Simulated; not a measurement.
# C3H12AlNO: single points with varied inputs, part 2 of 2

Gaussian basis; the settings change from run to run. Earlier steps stand in the parts before.

## 7. B97/pcseg-2

Options: charge -1, multiplicity 2, atoms shaken by 0.15 Å.

Contents of in.yaml:

```yaml
crystal:
  periodic: [false, false, false]
  atoms:
    - {symbol: C, position_ang: [0.703418, -0.156190, -1.851158]}
    - {symbol: N, position_ang: [1.490462, 0.561759, -0.553106]}
    - {symbol: Al, position_ang: [-0.194647, 0.075956, 0.909477]}
    - {symbol: C, position_ang: [-0.383816, -1.640064, 1.347490]}
    - {symbol: C, position_ang: [-1.791638, 0.846807, 0.308001]}
    - {symbol: O, position_ang: [0.798606, 1.186917, 2.091508]}
    - {symbol: H, position_ang: [0.118405, -0.121489, -2.349704]}
    - {symbol: H, position_ang: [1.854807, 0.067616, -2.487765]}
    - {symbol: H, position_ang: [1.054909, -1.245952, -1.725165]}
    - {symbol: H, position_ang: [1.282299, 1.765538, -0.743057]}
    - {symbol: H, position_ang: [2.267687, 0.180247, -0.336265]}
    - {symbol: H, position_ang: [-0.531010, -2.673909, 0.314617]}
    - {symbol: H, position_ang: [-0.676598, -2.047214, 1.835486]}
    - {symbol: H, position_ang: [0.913003, -2.110794, 1.649921]}
    - {symbol: H, position_ang: [-2.907368, 1.049703, 0.665623]}
    - {symbol: H, position_ang: [-2.460646, 0.358542, -0.572703]}
    - {symbol: H, position_ang: [-1.679026, 1.864190, -0.352094]}
    - {symbol: H, position_ang: [0.655995, 1.300140, 2.883642]}
basis:
  gaussian: {orbitals: pcseg-2}
total_charge: -1
magnetization: {spin_polarized: true, initial_magnetization: 1}
hamiltonian: {xc: {name: B97}}
output: {forces: true}
```

Started as:

```console
> dft run in.yaml --threads 4 --pin off --events-out ev --progress --plain --max-ram 11315MiB
```

Log (excerpt; [...] marks lines left out):

```text
Functional definition: B97
  name "B97"
  cite "Becke, J. Chem. Phys. 107, 8554 (1997) doi:10.1063/1.475007"
[...]
      + integral(e_c_pw_opposite_spin*poly(b97_u_opposite, cos0, cos1, cos2))
1673 factors; their error is unknown
[...]
mean field -13424.38180333 eV, -493.3369318997 hartree, gradient 7.9e-6 eV, S^2 0.751206; 4 other end points of the search recorded, 0 dependent functions left out
[...]
reference -13424.38186903 eV, -493.3369343141 hartree; 30, 29 occupied and 322, 323 virtual orbitals, 1673 factors
Total energy: -13424.38186903 eV, -493.3369343141 hartree
Atom 0 at     0.703418    -0.156190    -1.851158 Å, force    30.902036    -4.171314    18.692090 eV/Å
Atom 1 at     1.490462     0.561759    -0.553106 Å, force   -13.999362     5.971219    -2.283706 eV/Å
Atom 2 at    -0.194647     0.075956     0.909477 Å, force     3.656372     4.670236     0.134434 eV/Å
[...]
Atom 8 at     1.054909    -1.245952    -1.725165 Å, force    -1.296729     1.244065     0.179925 eV/Å
Atom 9 at     1.282299     1.765538    -0.743057 Å, force     1.550953    -3.235746     0.665587 eV/Å
Atom 10 at     2.267687     0.180247    -0.336265 Å, force     7.818826    -3.307947     1.298219 eV/Å
Atom 11 at    -0.531010    -2.673909     0.314617 Å, force     0.338556     3.328034     2.392415 eV/Å
Atom 12 at    -0.676598    -2.047214     1.835486 Å, force   -20.737612   -26.401992    33.411228 eV/Å
Atom 13 at     0.913003    -2.110794     1.649921 Å, force    -3.175372     1.584869    -0.949082 eV/Å
Atom 14 at    -2.907368     1.049703     0.665623 Å, force     2.141486     0.054815     1.207791 eV/Å
Atom 15 at    -2.460646     0.358542    -0.572703 Å, force     2.264750    -0.282441     0.911076 eV/Å
Atom 16 at    -1.679026     1.864190    -0.352094 Å, force     0.303173    -1.741646     1.683382 eV/Å
Atom 17 at     0.655995     1.300140     2.883642 Å, force    -2.446351     1.731474    12.650681 eV/Å
Dipole moment:    -0.471054    -0.553741     0.364993 e Å
```

Run time: 43 s. Hardware: 4 threads of Arm Neoverse V1, shared host; peak memory 1.7 GiB.

Largest force 47.365 eV/Å, ⟨S²⟩ 0.751.

## 8. B97M-V/aug-cc-pVTZ

Options: charge +1, multiplicity 2, density fitting with def2-universal-jkfit, the search for lower states set to light.

Contents of in.yaml:

```yaml
crystal:
  periodic: [false, false, false]
  atoms:
    - {symbol: C, position_ang: [0.974038, -0.229092, -1.899549]}
    - {symbol: N, position_ang: [1.189335, 0.470981, -0.629211]}
    - {symbol: Al, position_ang: [-0.213729, 0.237695, 0.829217]}
    - {symbol: C, position_ang: [-0.160580, -1.696999, 1.219792]}
    - {symbol: C, position_ang: [-1.858922, 0.961002, 0.011509]}
    - {symbol: O, position_ang: [0.689447, 1.292762, 1.879773]}
    - {symbol: H, position_ang: [0.026975, 0.098327, -2.327450]}
    - {symbol: H, position_ang: [1.774911, -0.044750, -2.618798]}
    - {symbol: H, position_ang: [0.906673, -1.299340, -1.706378]}
    - {symbol: H, position_ang: [1.259847, 1.474539, -0.770687]}
    - {symbol: H, position_ang: [2.067370, 0.191942, -0.201133]}
    - {symbol: H, position_ang: [-0.550741, -2.308691, 0.398067]}
    - {symbol: H, position_ang: [-0.776155, -1.937717, 2.094150]}
    - {symbol: H, position_ang: [0.848848, -2.058126, 1.447992]}
    - {symbol: H, position_ang: [-2.666103, 1.029763, 0.749834]}
    - {symbol: H, position_ang: [-2.244109, 0.332265, -0.799601]}
    - {symbol: H, position_ang: [-1.726040, 1.971944, -0.390755]}
    - {symbol: H, position_ang: [0.421537, 1.524596, 2.765029]}
basis:
  gaussian: {orbitals: aug-cc-pVTZ, fitting: {mean_field: def2-universal-jkfit}}
total_charge: 1
magnetization: {spin_polarized: true, initial_magnetization: 1}
hamiltonian: {xc: {name: B97M-V}}
scf: {lower_state_search: light}
output: {forces: true}
```

The command is unchanged.

Log (excerpt; [...] marks lines left out):

```text
Functional definition: B97M-V
  name "B97M-V"
  cite "Mardirossian & Head-Gordon, J. Chem. Phys. 142, 074111 (2015) doi:10.1063/1.4907719"
  cite "Becke, J. Chem. Phys. 107, 8554 (1997) doi:10.1063/1.475007"
  cite "Vydrov & Van Voorhis, J. Chem. Phys. 133, 244103 (2010) doi:10.1063/1.3521275"
  # Of w^i u^j: cxij and so on, Table III.
[...]
  gx(w, u) = cx00 + cx01*u + cx02*u^2 + (cx10 + cx11*u)*w
  gss(w, u) = css00 + css02*u^2 + css10*w + (css32*w^3 + css42*w^4)*u^2
  gos(w, u) = cos00 + cos01*u + cos03*u^3 + cos10*w + cos32*w^3*u^2
[...]
      + integral(e_c_pw_mod_opposite_spin*gos(b97_w_opposite, b97_u_opposite)) + vv10(b, c)
723 factors; integrals over basis functions are off by at most 9.4e-1 eV
[...]
mean field -13435.99997595 eV, -493.7638918683 hartree, gradient 5.4e-5 eV, S^2 0.755329; 3 other end points of the search recorded, 0 dependent functions left out
[...]
Atom 8 at     0.906673    -1.299340    -1.706378 Å, force     0.058711     0.228925    -0.079783 eV/Å
Atom 9 at     1.259847     1.474539    -0.770687 Å, force     0.180680    -0.167922    -0.090663 eV/Å
Atom 10 at     2.067370     0.191942    -0.201133 Å, force    -0.009985     0.135041    -0.224521 eV/Å
Atom 11 at    -0.550741    -2.308691     0.398067 Å, force     0.019797     0.566360    -0.048584 eV/Å
Atom 12 at    -0.776155    -1.937717     2.094150 Å, force     0.037296     0.430596    -0.172325 eV/Å
Atom 13 at     0.848848    -2.058126     1.447992 Å, force    -0.035198     0.649579    -0.154389 eV/Å
Atom 14 at    -2.666103     1.029763     0.749834 Å, force     0.421020    -0.171349     0.100851 eV/Å
Atom 15 at    -2.244109     0.332265    -0.799601 Å, force     0.474989    -0.145891     0.275045 eV/Å
Atom 16 at    -1.726040     1.971944    -0.390755 Å, force     0.552662    -0.270133     0.263207 eV/Å
Atom 17 at     0.421537     1.524596     2.765029 Å, force     0.043849     0.148483     0.265502 eV/Å
Dipole moment:    -0.013192    -0.076122    -0.145943 e Å
```

Run time: 2.6 min. Hardware: 4 threads of Arm Neoverse V1, shared host; peak memory 3.3 GiB.

Largest force 2.093 eV/Å, ⟨S²⟩ 0.755.

## 9. wB97/cc-pVTZ

Set apart from the defaults: unrestricted orbitals, atoms shaken by 0.03 Å, the search for lower states set to full.

Contents of in.yaml:

```yaml
crystal:
  periodic: [false, false, false]
  atoms:
    - {symbol: C, position_ang: [0.996198, -0.207873, -1.905361]}
    - {symbol: N, position_ang: [1.215733, 0.455247, -0.632487]}
    - {symbol: Al, position_ang: [-0.240895, 0.265800, 0.832464]}
    - {symbol: C, position_ang: [-0.111238, -1.684187, 1.201872]}
    - {symbol: C, position_ang: [-1.854413, 0.982813, -0.026632]}
    - {symbol: O, position_ang: [0.657372, 1.279212, 1.917566]}
    - {symbol: H, position_ang: [0.045065, 0.090690, -2.374959]}
    - {symbol: H, position_ang: [1.754171, -0.040020, -2.665905]}
    - {symbol: H, position_ang: [0.894388, -1.301531, -1.742014]}
    - {symbol: H, position_ang: [1.251651, 1.496873, -0.736061]}
    - {symbol: H, position_ang: [2.100129, 0.183577, -0.144062]}
    - {symbol: H, position_ang: [-0.594117, -2.356775, 0.413135]}
    - {symbol: H, position_ang: [-0.782732, -1.967657, 2.117533]}
    - {symbol: H, position_ang: [0.857274, -2.039939, 1.376124]}
    - {symbol: H, position_ang: [-2.681963, 1.005440, 0.790228]}
    - {symbol: H, position_ang: [-2.244484, 0.359432, -0.742778]}
    - {symbol: H, position_ang: [-1.716528, 2.000711, -0.401177]}
    - {symbol: H, position_ang: [0.420735, 1.484574, 2.748422]}
basis:
  gaussian: {orbitals: cc-pVTZ}
magnetization: {spin_polarized: true, initial_magnetization: 0}
hamiltonian: {xc: {name: wB97}}
scf: {lower_state_search: full}
```

Same command.

Log (excerpt; [...] marks lines left out):

```text
Functional definition: wB97
  name "wB97"
  cite "Chai & Head-Gordon, J. Chem. Phys. 128, 084106 (2008) doi:10.1063/1.2834918"
  cite "Becke, J. Chem. Phys. 107, 8554 (1997) doi:10.1063/1.475007"
[...]
  # The coefficients of nought are those of the uniform gas.
[...]
      + integral(e_c_pw_opposite_spin*poly(b97_u_opposite, 1, cos1, cos2, cos3, cos4))
1827 factors; their error is unknown
629 factors; integrals over basis functions are off by at most 2.3e-5 eV
[...]
mean field -13444.56829698 eV, -494.0787718584 hartree, gradient 3.0e-5 eV, S^2 0.000000; 0 other end points of the search recorded, 0 dependent functions left out
reference -13444.56828280 eV, -494.0787713372 hartree; 29, 29 occupied and 323, 323 virtual orbitals, 1827 factors
Total energy: -13444.56828280 eV, -494.0787713372 hartree
```

Run time: 21 s. Hardware: 4 threads of Arm Neoverse V1, shared host; peak memory 1.2 GiB.

⟨S²⟩ 0.000.

## 10. CCSD/STO-3G

Options: the search for lower states set to off.

Contents of in.yaml:

```yaml
crystal:
  periodic: [false, false, false]
  atoms:
    - {symbol: C, position_ang: [0.974038, -0.229092, -1.899549]}
    - {symbol: N, position_ang: [1.189335, 0.470981, -0.629211]}
    - {symbol: Al, position_ang: [-0.213729, 0.237695, 0.829217]}
    - {symbol: C, position_ang: [-0.160580, -1.696999, 1.219792]}
    - {symbol: C, position_ang: [-1.858922, 0.961002, 0.011509]}
    - {symbol: O, position_ang: [0.689447, 1.292762, 1.879773]}
    - {symbol: H, position_ang: [0.026975, 0.098327, -2.327450]}
    - {symbol: H, position_ang: [1.774911, -0.044750, -2.618798]}
    - {symbol: H, position_ang: [0.906673, -1.299340, -1.706378]}
    - {symbol: H, position_ang: [1.259847, 1.474539, -0.770687]}
    - {symbol: H, position_ang: [2.067370, 0.191942, -0.201133]}
    - {symbol: H, position_ang: [-0.550741, -2.308691, 0.398067]}
    - {symbol: H, position_ang: [-0.776155, -1.937717, 2.094150]}
    - {symbol: H, position_ang: [0.848848, -2.058126, 1.447992]}
    - {symbol: H, position_ang: [-2.666103, 1.029763, 0.749834]}
    - {symbol: H, position_ang: [-2.244109, 0.332265, -0.799601]}
    - {symbol: H, position_ang: [-1.726040, 1.971944, -0.390755]}
    - {symbol: H, position_ang: [0.421537, 1.524596, 2.765029]}
basis:
  gaussian: {orbitals: STO-3G}
hamiltonian: {xc: {name: HF}}
correlation: {method: ccsd}
scf: {lower_state_search: off}
```

Launched as before.

Log (excerpt; [...] marks lines left out):

```text
Functional definition: HF
  name "HF"
  cite "Fock, Z. Phys. 61, 126 (1930) doi:10.1007/BF01340294"
  parent pbe
[...]
614 factors; integrals over basis functions are off by at most 7.1e-5 eV
[...]
mean field -13222.03541372 eV, -485.9008392368 hartree, gradient 1.1e-6 eV, S^2 0.000000; 0 other end points of the search recorded, 0 dependent functions left out
10 core orbitals not correlated: weight in the atoms' cores, before any rotation towards them, 0.999 or more for the frozen orbitals, at most 0.000 for the correlated occupied ones
reference -13222.03541372 eV, -485.9008392368 hartree; 19, 19 occupied and 17, 17 virtual orbitals, 614 factors
second order -7.23933965 eV of doubles, -0.00000000 eV of singles
cycle   1  -8.74202894 eV  change    -1.5e0 eV  update   9.2e-2
[...]
cycle   8  -9.51192799 eV  change    2.1e-5 eV  update   2.3e-5
Total energy: -13231.54734171 eV, -486.2503961431 hartree
Checks for a lower state left out: stability, starts, cluster_reference, orbital_swaps, neighbouring_geometries, increment
```

Wall time 0.35 s (4 threads of Arm Neoverse V1, shared host).

T1 0.007.

## 11. All runs side by side

| level | charge | multiplicity | geometry | functions | energy (eV) | time |
| --- | --- | --- | --- | --- | --- | --- |
| B97M-V/aug-pcseg-2 | 1 | 2 | relaxed | 556 | -13435.838 | 3.7 min |
| SPW92/cc-pVTZ | 0 | 3 | relaxed | 352 | -13353.756 | 16 s |
| r2SCAN/pcseg-2 | 0 | 1 | shaken | 352 | -13441.405 | 7.5 s |
| PBE0-DH/cc-pVTZ | -1 | 2 | relaxed | 352 | -13433.253 | 62 s |
| LC-wPBE/STO-3G | 0 | 1 | relaxed | 46 | -13281.925 | 1.4 s |
| B97/pcseg-2 | -1 | 2 | shaken | 352 | -13424.382 | 43 s |
| B97M-V/aug-cc-pVTZ | 1 | 2 | relaxed | 556 | -13436.000 | 2.6 min |
| wB97/cc-pVTZ | 0 | 1 | shaken | 352 | -13444.568 | 21 s |
| CCSD/STO-3G | 0 | 1 | relaxed | 46 | -13231.547 | 0.35 s |

## 12. What came out

The summary covers parts 1 to 2.

```
                                         quantity                        value
                                             runs                            9
                                         quickest          CCSD/STO-3G, 0.35 s
                                          slowest  B97M-V/aug-pcseg-2, 3.7 min
spread of total energies, same state and geometry                      50.4 eV
```

B97M-V/aug-pcseg-2 took 629 times as long as CCSD/STO-3G. The jobs differ in tasks and options as well as level. Total energies at one charge and spin differ by 50 eV between levels, so only differences within one level mean anything. Some of these runs are scalar-relativistic and others not, which shifts the totals of all-electron atoms past neon by eV; core potentials, where a basis has them, take the core out of the total altogether.
